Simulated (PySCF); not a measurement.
# PBE/SBKJC (core potential) run of HBr (hydrogen bromide)

Aim: the vertical singlet–triplet gap of HBr (hydrogen bromide) at PBE/SBKJC (core potential), from 2 runs. Input form: a Python script.

The results are computed with PySCF 2.14.0.

12 further runs of the same task are left out: 3 that didn't finish, 9 set aside as unsound or not needed.

**The experiment to reproduce.**

From NIST CCCBDB, for the gas: dipole moment 0.83 D.

The runs below are set against these values where they give the same quantity.

### 1 The system as given

The species is HBr (2 atoms), meant as a singlet with charge 0. As SMILES, `Br`. Geometry: relaxed at PBE0-D4/def2-TZVP.

Bond lengths: Br1–H2 1.420 Å.

### 2 The energy at PBE/SBKJC (core potential)

Input file mol.xyz:

```xyz
2

Br    -0.603220     0.217960    -0.305050
H      0.603220    -0.217960     0.305050
```

Input file job.py:

```python
from pyscf import gto, dft

system = gto.Mole()
system.atom = 'mol.xyz'
system.verbose = 3
system.spin = 0
system.max_memory = 1860
system.ecp = {'Br': 'sbkjc'}
system.basis = 'sbkjc'
system.charge = 0
system.build()

mf = dft.RKS(system)
mf.xc = 'pbe'
mf.grids.level = 5
mf.conv_tol = 1e-10
mf.kernel()
if not mf.converged:
    mf = mf.newton().run(mf.mo_coeff, mf.mo_occ)

e_tot = mf.e_tot
print('E(%s) = %.9f' % ('PBE', e_tot))
```

On the command line:

```bash
$ OMP_NUM_THREADS=1 python job.py
```

The program printed:

```text
converged SCF energy = -13.9588770856073
E(PBE) = -13.958877086
```

It took 0.98 s on 1 thread of Arm Neoverse V1, shared host; peak memory 0.14 GiB.

### 3 The triplet

Input file run.py:

```python
from pyscf import gto, dft

molecule = gto.Mole()
molecule.atom = '''
Br    -1.139921     0.411885    -0.576461
H      1.139921    -0.411885     0.576461
'''
molecule.charge = 0
molecule.spin = 2
molecule.verbose = 4
molecule.ecp = {'Br': 'sbkjc'}
molecule.unit = 'bohr'
molecule.max_memory = 1860
molecule.basis = 'sbkjc'
molecule.build()

mf = dft.UKS(molecule)
mf.xc = 'pbe'
mf.conv_tol = 1e-10
mf.grids.level = 5
mf.kernel()
if not mf.converged:
    mf = mf.newton().run(mf.mo_coeff, mf.mo_occ)

e_tot = mf.e_tot
print('E(%s) = %.9f' % ('PBE', e_tot))
```

On the command line:

```bash
$ OMP_NUM_THREADS=1 python run.py
```

The program printed:

```text
PySCF version 2.14.0

[INPUT] num. atoms = 2
[INPUT] num. electrons = 8
[INPUT] charge = 0
[INPUT] spin (= nelec alpha-beta = 2S) = 2
[INPUT] symmetry False subgroup None
[INPUT] Mole.unit = bohr
[INPUT] Symbol           X                Y                Z      unit          X                Y                Z       unit  Magmom
[INPUT]  1 Br    -0.603220215449   0.217960155520  -0.305050024184 AA   -1.139921000000   0.411885000000  -0.576461000000 Bohr   0.0
[INPUT]  2 H      0.603220215449  -0.217960155520   0.305050024184 AA    1.139921000000  -0.411885000000   0.576461000000 Bohr   0.0

nuclear repulsion = 2.60774911749418
number of shells = 6
number of NR pGTOs = 23
number of NR cGTOs = 10
basis = sbkjc
ecp = {'Br': 'sbkjc'}

[... 36 lines left out ...]
[... the frontier-level lines of each cycle are left out ...]
[... 1 line left out ...]
[... 5 lines left out ...]
[... 5 lines left out ...]
[... 5 lines left out ...]
[... 5 lines left out ...]

cycle= 5 E= -13.695465648607  delta_E= -8.11e-07  |g|= 6.31e-05  |ddm|= 0.0058


cycle= 6 E= -13.6954656540472  delta_E= -5.44e-09  |g|= 5.12e-06  |ddm|= 0.000634


cycle= 7 E= -13.6954656540802  delta_E= -3.29e-11  |g|= 6.55e-07  |ddm|= 2.54e-05


Extra cycle  E= -13.6954656540824  delta_E= -2.2e-12  |g|= 3.19e-07  |ddm|= 1.32e-05
converged SCF energy = -13.6954656540824  <S^2> = 2.0002691  2S+1 = 3.0001794
E(PBE) = -13.695465654
```

Run time: 1.4 s. Hardware: 1 thread of Arm Neoverse V1, shared host; peak memory 0.15 GiB.

### 4 Summary of results

Level: PBE/SBKJC (core potential).

| quantity | value |
| --- | --- |
| singlet: total energy | -13.95888 Eh |
| singlet: dipole moment | 1.51 D |
| singlet: HOMO energy | -7.39 eV |
| singlet: LUMO energy | -0.49 eV |
| singlet: HOMO–LUMO gap | 6.90 eV |
| triplet: total energy | -13.69547 Eh |
| triplet: dipole moment | 0.63 D |
| triplet: HOMO energy (highest over α and β) | -0.43 eV |
| triplet: ⟨S²⟩ | 2.000 |
| vertical energy of the triplet above the singlet | 7.168 eV |

**Reading.** At this shape the triplet lies 7.17 eV (692 kJ/mol) above the singlet. At PBE/SBKJC: The measured dipole moment is 0.83 D (NIST CCCBDB); the computed value is 0.68 D (81 %) too high.
